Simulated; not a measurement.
# AlGa2P3: properties of a relaxed candidate, part 2 of 3

Aim: for this structure of AlGa2P3, compute bands, density of states and charges, tighten the relaxation, test it by its phonons and get its elastic tensor.

DFT PBE, scalar-relativistic, plane waves, PAW. The steps go on from the part before.

**4. A stricter relaxation, on the response runs' mesh and smearing**

Contents of input.yaml:

```yaml
crystal:
  lattice:
    - [3.8936309083, 0.0, 0.0]
    - [-1.9468154542, 3.3719832795, 0.0]
    - [0.0, 0.0, 9.5395818535]
  atoms:
    - { symbol: Al, position: [0.3333333333, 0.6666666667, 0.6668842495] }
    - { symbol: Ga, position: [0.0, 0.0, -7.01e-07] }
    - { symbol: Ga, position: [0.6666666667, 0.3333333333, 0.3331484651] }
    - { symbol: P, position: [0.0, 0.0, 0.7493760868] }
    - { symbol: P, position: [0.3333333333, 0.6666666667, 0.4171358475] }
    - { symbol: P, position: [0.6666666667, 0.3333333333, 0.0834560522] }
basis:
  ecutwfc: 420
kpoints:
  mp_grid: { grid: [12, 12, 4] }
hamiltonian:
  xc: pbe
scf:
  occupations: { method: fixed }
output:
  forces: true
  stress: true
  eigenvalues: true
relax:
  adjacent_minimum: "off"
  f_tol: 0.001
  max_steps: 60
  cell: { stress_tol: 0.01 }
```

Launch:

```
$ dft run input.yaml --threads 1 --pin off --max-ram 2560MiB --backend cpu --events-out ev --progress --plain --runs-dir out
```

What it wrote:

```text
Warning: RAYON_NUM_THREADS=1 ignored (pool sized by the plan → 1); use --threads N
Engine: dft, x86_64-unknown-linux-gnu
Pseudopotentials: kind: paw
Pseudopotential: Al, paw, valence charge 3, recommended cutoff 420 eV (normal), Al.paw
Pseudopotential: Ga, paw, valence charge 13, recommended cutoff 420 eV (normal), Ga.paw
Pseudopotential: P, paw, valence charge 5, recommended cutoff 420 eV (normal), P.paw
Functional definition: PBE
  parameter kappa = 0.804
  parameter beta = 0.06672455060314922
  exchange = pbe_x(kappa = kappa, mu = beta*pi^2/3)
  correlation = pbe_c(beta = beta)
Crystal: 6 atoms, lattice volume = 125.248 Å³
Basis set: ecut = 420 eV, 2515 PW (Γ), exchange–correlation on 54×54×128 points (8 copies of the dense FFT grid, shifted against one another)
Bands: 28, of which v1, the nominal top of the filled ones, is band 22 counted from 1 (21 counted from 0)
Symmetry: 6 space group operations
Space group: P3m1 (ITA 156), of the structure as read, at distance tolerance 5.0e-5 Å
k-points: 69 of 576 (time reversal used)
Non-local potential: Al, projectors of the file, l = 0: 2, l = 1: 2, l = 2: 1
Non-local potential: Ga, projectors of the file, l = 0: 2, l = 1: 2, l = 2: 3, l = 3: 1
Non-local potential: P, projectors of the file, l = 0: 2, l = 1: 2, l = 2: 2
PAW form: soft (Blöchl's): semilocal exchange-correlation on the pseudo side does not see the compensation charge
PAW one-centre angular grid: Al, 110 points (default); XC on 64 Gauss nodes
PAW one-centre angular grid: Ga, 590 points (default); XC on 64 Gauss nodes
PAW one-centre angular grid: P, 110 points (default); XC on 64 Gauss nodes
Initial density: superposition of atomic densities (neutral atoms: chi_scale 0, normalization atom), corrected by the library's trained network
Initial wavefunctions: pseudopotential atomic-orbital guess
Functional: x = pbe(κ = 0.804, μ = 0.2195149727645171), c = pbe(β = 0.06672455060314922)
SCF iter   1: F=—  HF=-10373.559389 eV  |F-HF|=—  |Δ(HF+E_count)|=         —  Δρ=1.49e-3  dr2=6.16e-3  ethr=1.77e-3  ⟨swp⟩=5.4  Hψ=7978  notcnv=0  defer=224
preconditioner: auto → Resta (q_TF=auto, 2.292 Å⁻¹)  ε∞=3.9  [insulator: Δε(μ)=1.638 eV  Ē_g=12.844 eV  n_scr=36 (ndim 8)  ℏωp=22.0 eV  f_vac=0.002  ε∞_Penn≈3.9]
SCF iter   2: F=—  HF=-10373.554546 eV  |F-HF|=—  |Δ(HF+E_count)|=   4.84e-3  Δρ=9.17e-4  dr2=1.39e-3  ethr=1.40e-5  ⟨swp⟩=3.0  Hψ=4499  notcnv=0  defer=276
SCF iter   3: F=—  HF=-10373.554480 eV  |F-HF|=—  |Δ(HF+E_count)|=   6.53e-5  Δρ=4.00e-4  dr2=3.27e-4  ethr=3.15e-6  ⟨swp⟩=2.0  Hψ=3476  notcnv=0  defer=276
SCF iter   4: F=—  HF=-10373.554482 eV  |F-HF|=—  |Δ(HF+E_count)|=   1.68e-6  Δρ=1.58e-4  dr2=4.83e-5  ethr=7.44e-7  ⟨swp⟩=2.0  Hψ=3394  notcnv=0  defer=276
SCF iter   5: F=—  HF=-10373.554505 eV  |F-HF|=—  |Δ(HF+E_count)|=   2.30e-5  Δρ=4.49e-5  dr2=3.75e-6  ethr=1.10e-7  ⟨swp⟩=3.0  Hψ=3348  notcnv=0  defer=274
SCF iter   6: F=—  HF=-10373.554510 eV  |F-HF|=—  |Δ(HF+E_count)|=   5.39e-6  Δρ=1.44e-5  dr2=3.67e-7  ethr=8.52e-9  ⟨swp⟩=2.0  Hψ=3336  notcnv=0  defer=275
SCF iter   7: F=-10373.554511 eV  HF=-10373.554511 eV  |F-HF|=3.20e-8  |Δ(HF+E_count)|=   1.14e-7  Δρ=5.66e-6  dr2=2.96e-8  ethr=2.27e-10  ⟨swp⟩=14.4  Hψ=12667  notcnv=0
SCF 1 converged in 7 iterations: F = -10373.554511 eV  dr2 = 2.96e-8
relax step   1: F+E_penalty+E_count = -10373.55451058 eV  Δ(F+E_penalty+E_count) = +0.000e0 eV  max|allowed force component| = 7.862e-3 eV/Å  Δτ_max = 0.0000 Å  P = +0.015 GPa  Ω = 125.248 Å³  (7 SCF iters, dr2 threshold 1.00e-7 eV, accepted)
Crystal: 6 atoms, lattice volume = 125.266 Å³
Initial density: handed on by an earlier stage of this run
Initial wavefunctions: those handed on with the density
iter 1 solved again at ethr=6.27e-9 eV; its pass at ethr=3.10e-3 eV (dr2=2.76e-6 eV) is discarded
SCF iter   1: F=—  HF=-10373.554534 eV  |F-HF|=—  |Δ(HF+E_count)|=         —  Δρ=6.81e-5  dr2=3.80e-6  ethr=6.27e-9  ⟨swp⟩=3.0  Hψ=8581  notcnv=0  defer=120
preconditioner: auto → Resta (q_TF=auto, 2.292 Å⁻¹)  ε∞=3.9  [insulator: Δε(μ)=1.648 eV  Ē_g=12.828 eV  n_scr=36 (ndim 8)  ℏωp=22.0 eV  f_vac=0.000  ε∞_Penn≈3.9]
SCF iter   2: F=—  HF=-10373.554518 eV  |F-HF|=—  |Δ(HF+E_count)|=   1.61e-5  Δρ=3.66e-5  dr2=1.21e-6  ethr=6.27e-9  ⟨swp⟩=2.2  Hψ=2671  notcnv=0  defer=120
SCF iter   3: F=—  HF=-10373.554518 eV  |F-HF|=—  |Δ(HF+E_count)|=   1.31e-7  Δρ=9.17e-6  dr2=9.77e-8  ethr=2.74e-9  ⟨swp⟩=2.0  Hψ=3270  notcnv=0  defer=120
SCF iter   4: F=—  HF=-10373.554518 eV  |F-HF|=—  |Δ(HF+E_count)|=   7.01e-8  Δρ=2.91e-6  dr2=1.18e-8  ethr=2.22e-10  ⟨swp⟩=2.0  Hψ=3335  notcnv=0  defer=120
SCF iter   5: F=-10373.554518 eV  HF=-10373.554518 eV  |F-HF|=6.77e-10  |Δ(HF+E_count)|=   3.62e-9  Δρ=1.07e-6  dr2=1.64e-9  ethr=8.78e-12  ⟨swp⟩=9.9  Hψ=11350  notcnv=0
SCF 2 converged in 5 iterations: F = -10373.554518 eV  dr2 = 1.64e-9
relax step   2: F+E_penalty+E_count = -10373.55451799 eV  Δ(F+E_penalty+E_count) = -7.414e-6 eV  max|allowed force component| = 8.842e-4 eV/Å  Δτ_max = 0.0007 Å  P = +0.004 GPa  Ω = 125.266 Å³  energy of the carried Pulay correction = -4.021e-6 eV  (5 SCF iters, dr2 threshold 3.86e-9 eV, accepted)
Crystal: 6 atoms, lattice volume = 125.271 Å³
iter 1 solved again at ethr=5.14e-10 eV; its pass at ethr=3.10e-3 eV (dr2=2.26e-7 eV) is discarded
SCF iter   1: F=—  HF=-10373.554535 eV  |F-HF|=—  |Δ(HF+E_count)|=         —  Δρ=1.80e-5  dr2=3.63e-7  ethr=5.14e-10  ⟨swp⟩=3.0  Hψ=8612  notcnv=0  defer=1
preconditioner: auto → Resta (q_TF=auto, 2.292 Å⁻¹)  ε∞=3.9  [insulator: Δε(μ)=1.648 eV  Ē_g=12.827 eV  n_scr=36 (ndim 8)  ℏωp=22.0 eV  f_vac=0.000  ε∞_Penn≈3.9]
SCF iter   2: F=—  HF=-10373.554519 eV  |F-HF|=—  |Δ(HF+E_count)|=   1.56e-5  Δρ=9.86e-6  dr2=1.23e-7  ethr=5.14e-10  ⟨swp⟩=2.0  Hψ=2646  notcnv=0  defer=1
SCF iter   3: F=—  HF=-10373.554519 eV  |F-HF|=—  |Δ(HF+E_count)|=   3.38e-8  Δρ=1.87e-6  dr2=1.23e-8  ethr=2.80e-10  ⟨swp⟩=2.0  Hψ=2645  notcnv=0  defer=1
SCF iter   4: F=-10373.554519 eV  HF=-10373.554519 eV  |F-HF|=6.91e-11  |Δ(HF+E_count)|=   1.89e-9  Δρ=8.17e-7  dr2=9.02e-10  ethr=3.75e-12  ⟨swp⟩=6.6  Hψ=11642  notcnv=0
SCF 3 converged in 4 iterations: F = -10373.554519 eV  dr2 = 9.02e-10
relax step   3: F+E_penalty+E_count = -10373.55451894 eV  Δ(F+E_penalty+E_count) = -9.476e-7 eV  max|allowed force component| = 6.476e-4 eV/Å  Δτ_max = 0.0002 Å  P = +0.000 GPa  Ω = 125.271 Å³  energy of the carried Pulay correction = -5.268e-6 eV  (4 SCF iters, dr2 threshold 1.65e-9 eV, accepted)
Initial wavefunctions: pseudopotential atomic-orbital guess (no wavefunctions were taken with the density)
iter 1 solved again at ethr=3.91e-7 eV; its pass at ethr=3.10e-3 eV (dr2=1.72e-4 eV) is discarded
SCF iter   1: F=—  HF=-10373.554510 eV  |F-HF|=—  |Δ(HF+E_count)|=         —  Δρ=3.28e-5  dr2=4.42e-8  ethr=3.91e-7  ⟨swp⟩=4.3  Hψ=14123  notcnv=0  defer=276
eigensolver tolerance schedule: the retry pair's looser diagonalisation over-reported the residual by 3892.04 of it (diagonalisation noise at 0.96 of the residual, at the tolerance the schedule requests for it); recorded, not acted on — ethr = c·dr2/N_el stays at c = 1.0e-1
preconditioner: auto → Resta (q_TF=auto, 2.292 Å⁻¹)  ε∞=3.9  [insulator: Δε(μ)=1.648 eV  Ē_g=12.835 eV  n_scr=36 (ndim 8)  ℏωp=22.0 eV  f_vac=0.000  ε∞_Penn≈3.9]
SCF iter   2: F=—  HF=-10373.554516 eV  |F-HF|=—  |Δ(HF+E_count)|=   6.44e-6  Δρ=1.65e-5  dr2=1.08e-8  ethr=1.00e-10  ⟨swp⟩=3.1  Hψ=3846  notcnv=0  defer=276
SCF iter   3: F=—  HF=-10373.554522 eV  |F-HF|=—  |Δ(HF+E_count)|=   5.96e-6  Δρ=7.01e-6  dr2=1.58e-9  ethr=2.44e-11  ⟨swp⟩=2.0  Hψ=2237  notcnv=0  defer=276
SCF iter   4: F=—  HF=-10373.554523 eV  |F-HF|=—  |Δ(HF+E_count)|=   1.27e-6  Δρ=1.32e-6  dr2=1.07e-10  ethr=3.60e-12  ⟨swp⟩=2.0  Hψ=2521  notcnv=0  defer=276
SCF iter   5: F=—  HF=-10373.554523 eV  |F-HF|=—  |Δ(HF+E_count)|=   4.58e-8  Δρ=1.38e-7  dr2=6.78e-12  ethr=1.00e-12  ⟨swp⟩=2.5  Hψ=3348  notcnv=0  defer=276
SCF iter   6: F=—  HF=-10373.554523 eV  |F-HF|=—  |Δ(HF+E_count)|=  3.35e-10  Δρ=3.86e-8  dr2=2.41e-12  ethr=1.00e-12  ⟨swp⟩=15.0  Hψ=13764  notcnv=0
SCF iter   7: F=-10373.554523 eV  HF=-10373.554523 eV  |F-HF|=0.00e0  |Δ(HF+E_count)|=  3.64e-12  Δρ=1.46e-8  dr2=3.17e-13  ethr=1.00e-12  ⟨swp⟩=5.0  Hψ=7361  notcnv=0
SCF 4 converged in 7 iterations: F = -10373.554523 eV  dr2 = 3.17e-13
relax step   4: F+E_penalty+E_count = -10373.55452331 eV  Δ(F+E_penalty+E_count) = -4.371e-6 eV  max|allowed force component| = 6.547e-4 eV/Å  Δτ_max = 0.0000 Å  P = +0.000 GPa  Ω = 125.271 Å³  stress off target by 3.17e-3 GPa  SCF on the basis re-selected at this cell (its energy is not comparable with the rows above)  (7 SCF iters)
basis re-selected at this cell: Δ(F+E_penalty+E_count) = -4.371e-6 eV, ΔP = +0.000 GPa vs the last step (what re-selecting the basis moved, of the pressure what is left beyond the Pulay correction that the steps carried, after the strain that the cell walked since its last selection, with what the two solves' SCF thresholds leave and, on support functions, any second-order correction that the steps lacked; it is no measure of the basis error at this ecutwfc). This SCF's stress stands 3.17e-3 GPa from its target on what of the cell is left free (relax.cell.stress_tol is 1.00e-2 GPa) and its largest allowed force component is 6.55e-4 eV/Å (relax.f_tol is 1.00e-3 eV/Å): within both
SCF converged after 7 iterations
Free energy (F): -10373.554523 eV
Harris-Foulkes:  -10373.554523 eV  (|F-HF|=0.00e0)
Internal energy: -10373.554523 eV  (E = F + TS)
E sigma→0 (E₀):  -10373.554523 eV
Fermi energy:    6.083336 eV
--- Per-component energies (eV) ---
  E_band       = -134.314928
  E_kinetic    = 463.807619
  E_local      = -5250.311325  (includes V_loc(G=0)·N_el)
  E_nonlocal   = 962.212300
  E_hartree    = 2433.326302
  E_xc         = -361.809129
  E_vxc        = -326.421868  (∫ρ·V_xc dr)
  E_paw        = -6154.088402  (= ΣΔE_a)
  E_vpaw       = -850.254086  (= ΣTr[D̂ρ^β])
  E_aug_tail   = -0.000179  (compensation charges beyond the density's cutoff)
  E_ewald      = -2466.691709
  E_smearing   = -0.000000  (= −TS)
  E_closure    = -0.000000  (closes the sum)
  Σ components = -10373.554523   (vs F -10373.554523, Δ=0.00e0)
--- Forces (eV/Å), atoms counted from 1 ---
  atom   1  Al     0.00000000    -0.00000000     0.00065527
  atom   2  Ga     0.00000000    -0.00000000     0.00034191
  atom   3  Ga     0.00000000    -0.00000000     0.00037998
  atom   4  P      0.00000000     0.00000000    -0.00038035
  atom   5  P      0.00000000     0.00000000    -0.00064847
  atom   6  P     -0.00000000     0.00000000    -0.00034521
  max |Σ_I F_I| component: 3.14e-6 eV/Å
--- Stress (GPa, compression-positive) ---
       -0.001283      -0.000000      -0.000000
       -0.000000      -0.001283      -0.000000
       -0.000000      -0.000000       0.003165
  P = ⅓ Tr σ = 0.0002 GPa (0.002 kbar)
--- Band table (eV; the first three rows and the last of 69) ---
  k-point 0: bands = ["-8.3331", "-8.2940", "-8.2727", "-8.2727", "-8.2556", "-8.2556", "-8.1927", "-8.1927", "-8.1787", "-8.1787", "-5.9210", "-4.8123", "-4.5831", "1.0526", "1.4447", "5.1833", "5.1833", "5.3604", "5.3604", "6.0581", "6.0833", "6.0833", "7.8400", "8.0237", "8.8058", "10.1629", "10.1629", "10.1652"]
  k-point 1: bands = ["-8.3329", "-8.2942", "-8.2727", "-8.2727", "-8.2556", "-8.2556", "-8.1927", "-8.1927", "-8.1786", "-8.1786", "-5.8472", "-5.1742", "-4.2323", "0.3083", "2.4940", "5.1157", "5.1157", "5.2669", "5.4939", "5.4939", "6.0007", "6.0007", "7.9284", "8.2713", "9.0127", "10.3130", "10.3130", "10.3137"]
  k-point 2: bands = ["-8.3328", "-8.2945", "-8.2727", "-8.2727", "-8.2556", "-8.2556", "-8.1927", "-8.1927", "-8.1786", "-8.1786", "-5.7102", "-5.4456", "-4.0299", "-0.0515", "3.6910", "4.0784", "5.0763", "5.0763", "5.6474", "5.6474", "5.8703", "5.8703", "7.9052", "8.4929", "9.1206", "10.5895", "10.5895", "10.7176"]
  k-point 68: bands = ["-8.3644", "-8.3258", "-8.2692", "-8.2471", "-8.2324", "-8.2305", "-8.1989", "-8.1959", "-8.1828", "-8.1796", "-3.5588", "-3.4541", "-3.3777", "-0.0621", "-0.0382", "0.8590", "2.6588", "2.6666", "2.7503", "3.8232", "3.8386", "3.8776", "9.7172", "10.0133", "10.2349", "10.5223", "10.6909", "10.9341"]
--- Relaxed structure (3 steps of the walk, 3 accepted, 1 SCFs on fresh bases) ---
  F+E_penalty+E_count = -10373.55452331 eV   max|allowed force component| = 6.547e-4 eV/Å   (the final SCF, on the basis selected at the relaxed cell)
  cell:  # Å, volume = 125.2714 Å³
    - [3.89444638795597, 2.8873568097781328e-11, 7.408021326991506e-45]
    - [-1.94722319400299, 3.3726895056319806, 8.653227630747771e-34]
    - [0.0, 2.4480599824472258e-33, 9.537396140864539]
  atoms:
    - { symbol: Al, position: [0.3333333333333333, 0.6666666666666667, 0.6669381889161601] }
    - { symbol: Ga, position: [-2.2561543936887193e-35, -4.188480513725213e-34, 5.427076911734579e-5] }
    - { symbol: Ga, position: [0.6666666666666666, 0.3333333333333333, 0.3331969564917661] }
    - { symbol: P, position: [1.6035501941723564e-34, 3.4269386021266605e-34, 0.7493375878352723] }
    - { symbol: P, position: [0.3333333333333333, 0.6666666666666667, 0.4170768160518986] }
    - { symbol: P, position: [0.6666666666666666, 0.3333333333333333, 0.08339618003578592] }
```

Run time: 1.9 min. Hardware: 1 thread of AMD EPYC 7R43 (Zen 3), shared host; peak memory 0.53 GiB.

The steps of the relaxation:

| step | E - E(step 1) (eV/cell) | largest force component (eV/Å) | pressure (GPa) | volume (Å³) |
| --- | --- | --- | --- | --- |
| 1 | 0.0000 | 0.0079 | 0.02 | 125.25 |
| 2 | 0.0000 | 0.0009 | 0.00 | 125.27 |
| 3 | 0.0000 | 0.0006 | 0.00 | 125.27 |
| 4 | 0.0000 | 0.0007 | 0.00 | 125.27 |

Step 1 is the start. Step 4 repeats the geometry before it on a plane-wave basis chosen anew for that cell, so its energy need not be comparable with the rows above.

|  | before | after | change |
| --- | --- | --- | --- |
| a (Å) | 3.894 | 3.894 | 0.0 % |
| b (Å) | 3.894 | 3.894 | 0.0 % |
| c (Å) | 9.540 | 9.537 | 0.0 % |
| volume (Å³/atom) | 20.87 | 20.88 | 0.0 % |
| shortest distance (Å) | 2.382 | 2.382 | 0.0 % |
| space group (0.01 Å) | P3m1 | P3m1 | same |

The run keeps the 6 symmetry operations of the start, so it could not have lowered the symmetry.

**5. Phonons on a q mesh**

Contents of input.yaml:

```yaml
crystal:
  lattice:
    - [3.894446388, 0.0, 0.0]
    - [-1.947223194, 3.3726895056, 0.0]
    - [0.0, 0.0, 9.5373961409]
  atoms:
    - { symbol: Al, position: [0.3333333333, 0.6666666667, 0.6669381889] }
    - { symbol: Ga, position: [0.0, 0.0, 5.42708e-05] }
    - { symbol: Ga, position: [0.6666666667, 0.3333333333, 0.3331969565] }
    - { symbol: P, position: [0.0, 0.0, 0.7493375878] }
    - { symbol: P, position: [0.3333333333, 0.6666666667, 0.4170768161] }
    - { symbol: P, position: [0.6666666667, 0.3333333333, 0.08339618] }
basis:
  ecutwfc: 420
kpoints:
  mp_grid: { grid: [12, 12, 4] }
hamiltonian:
  xc: pbe
scf:
  occupations: { method: fixed }
output:
  eigenvalues: true
phonons:
  method: dfpt
  dielectric: true
  rigid_motions: translations
  eigenvectors: true
  qmesh: [2, 2, 1]
  temperatures: { t_max: 1000, t_step: 100 }
  qpath:
    path:
      - [[0.0, 0.0, 0.0], [0.5, 0.0, 0.0], [0.33333333, 0.33333333, 0.0], [0.0, 0.0, 0.0], [0.0, 0.0, 0.5], [0.5, 0.0, 0.5], [0.33333333, 0.33333333, 0.5], [0.0, 0.0, 0.5]]
      - [[0.5, 0.0, 0.5], [0.5, 0.0, 0.0]]
      - [[0.33333333, 0.33333333, 0.5], [0.33333333, 0.33333333, 0.0]]
    npoints: 8
```

Launch:

```
$ dft run input.yaml --threads 1 --pin off --max-ram 2560MiB --backend cpu --events-out ev --progress --plain --runs-dir out
```

What it wrote:

```text
Warning: phonons: the dynamical matrix that this run interpolates holds no multipole term above the dipole-dipole one, and a site of this crystal is no centre of inversion, so its interpolated transverse optical and acoustic branches and sound speeds can stay off near Gamma, and the density of states and the thermodynamics with them. What a run solves at a wave vector of phonons.qpoints, Gamma apart, where the deck admits one, is free of this, and under fd what a larger phonons.supercell samples
Warning: RAYON_NUM_THREADS=1 ignored (pool sized by the plan → 1); use --threads N
[... 10 set-up lines as earlier in the session ...]
Crystal: 6 atoms, lattice volume = 125.271 Å³
Basis set: ecut = 420 eV, 2515 PW (Γ), exchange–correlation on 54×54×128 points (8 copies of the dense FFT grid, shifted against one another)
Bands: 28, of which v1, the nominal top of the filled ones, is band 22 counted from 1 (21 counted from 0)
[... 1 set-up line as earlier in the session ...]
k-points: 164 of 576 (irreducible under 2 space group operations, time reversal used)
[... 10 set-up lines as earlier in the session ...]
SCF iter   1: F=—  HF=-10373.559401 eV  |F-HF|=—  |Δ(HF+E_count)|=         —  Δρ=1.49e-3  dr2=6.13e-3  ethr=1.77e-3  ⟨swp⟩=5.4  Hψ=18982  notcnv=0  defer=522
preconditioner: auto → Resta (q_TF=auto, 2.292 Å⁻¹)  ε∞=3.9  [insulator: Δε(μ)=1.640 eV  Ē_g=12.844 eV  n_scr=36 (ndim 8)  ℏωp=22.0 eV  f_vac=0.002  ε∞_Penn≈3.9]
SCF iter   2: F=—  HF=-10373.554537 eV  |F-HF|=—  |Δ(HF+E_count)|=   4.86e-3  Δρ=9.15e-4  dr2=1.39e-3  ethr=1.39e-5  ⟨swp⟩=3.0  Hψ=10718  notcnv=0  defer=656
SCF iter   3: F=—  HF=-10373.554479 eV  |F-HF|=—  |Δ(HF+E_count)|=   5.79e-5  Δρ=3.99e-4  dr2=3.24e-4  ethr=3.16e-6  ⟨swp⟩=2.0  Hψ=8258  notcnv=0  defer=656
SCF iter   4: F=—  HF=-10373.554478 eV  |F-HF|=—  |Δ(HF+E_count)|=   5.88e-7  Δρ=1.57e-4  dr2=4.79e-5  ethr=7.35e-7  ⟨swp⟩=2.0  Hψ=8069  notcnv=0  defer=656
SCF iter   5: F=—  HF=-10373.554517 eV  |F-HF|=—  |Δ(HF+E_count)|=   3.87e-5  Δρ=4.50e-5  dr2=3.80e-6  ethr=1.09e-7  ⟨swp⟩=3.0  Hψ=7939  notcnv=0  defer=646
SCF iter   6: F=—  HF=-10373.554523 eV  |F-HF|=—  |Δ(HF+E_count)|=   6.26e-6  Δρ=1.46e-5  dr2=4.15e-7  ethr=8.63e-9  ⟨swp⟩=2.0  Hψ=7964  notcnv=0  defer=639
SCF iter   7: F=—  HF=-10373.554523 eV  |F-HF|=—  |Δ(HF+E_count)|=   1.22e-7  Δρ=5.55e-6  dr2=3.00e-8  ethr=9.44e-10  ⟨swp⟩=2.0  Hψ=7931  notcnv=0  defer=639
SCF iter   8: F=—  HF=-10373.554523 eV  |F-HF|=—  |Δ(HF+E_count)|=   1.29e-8  Δρ=2.21e-6  dr2=6.10e-9  ethr=6.83e-11  ⟨swp⟩=2.0  Hψ=7924  notcnv=0  defer=639
SCF iter   9: F=—  HF=-10373.554523 eV  |F-HF|=—  |Δ(HF+E_count)|=   3.48e-9  Δρ=6.17e-7  dr2=4.21e-10  ethr=1.39e-11  ⟨swp⟩=2.0  Hψ=7924  notcnv=0  defer=639
SCF iter  10: F=-10373.554523 eV  HF=-10373.554523 eV  |F-HF|=4.55e-11  |Δ(HF+E_count)|=  6.82e-10  Δρ=1.41e-7  dr2=4.78e-11  ethr=1.00e-12  ⟨swp⟩=16.6  Hψ=35276  notcnv=0
SCF 1 converged in 10 iterations: F = -10373.554523 eV  dr2 = 4.78e-11
DFPT response loops at Γ: preconditioner auto → Resta (q_TF=auto, 2.292 Å⁻¹)  ε∞=6.0 (no band partly filled); β = 1.00, the filter's whole step (`scf.mixing.beta` (0.50) is not read by the response loops at its default; to damp them type it under 1.00, their step now; it binds the ground state too); Broyden in place of MSR1
the run's response loops start from zero, take more passes and end by a threshold: the memory limit or budget leaves too little room for the subspace of the ground state's own states beside the solves, or none could be made (phonons.method)
WARN: field response: the 12×12×4 k-mesh looks too coarse for the field response at k = (0.0000, 0.0000, 0.0000), direct gap 1.757 eV: take ε∞, Z* and everything formed from them as unconverged in the mesh. The response there varies over an interband length of 3.42 Å as this mesh's differences read it, which a coarse mesh reads short; the mesh's real-space period, 38.1 Å, is under 14 times that, 47.9 Å: for the points inside a basis there was no room: the run's memory limit does not hold the making of the basis; else type a denser kpoints.mp_grid, and compare
NSCF: frozen V_eff on 69 k-points
NSCF: frozen V_eff on 328 k-points
DFPT response loops at q = (0, -0.5, 0) (fractional): mixed as the last ones told, above
```

Run time: 44 min. Hardware: 1 thread of AMD EPYC 7R43 (Zen 3), shared host.

Time ran out before the run ended; nothing from it is used below.

[end of part 2 of 3]
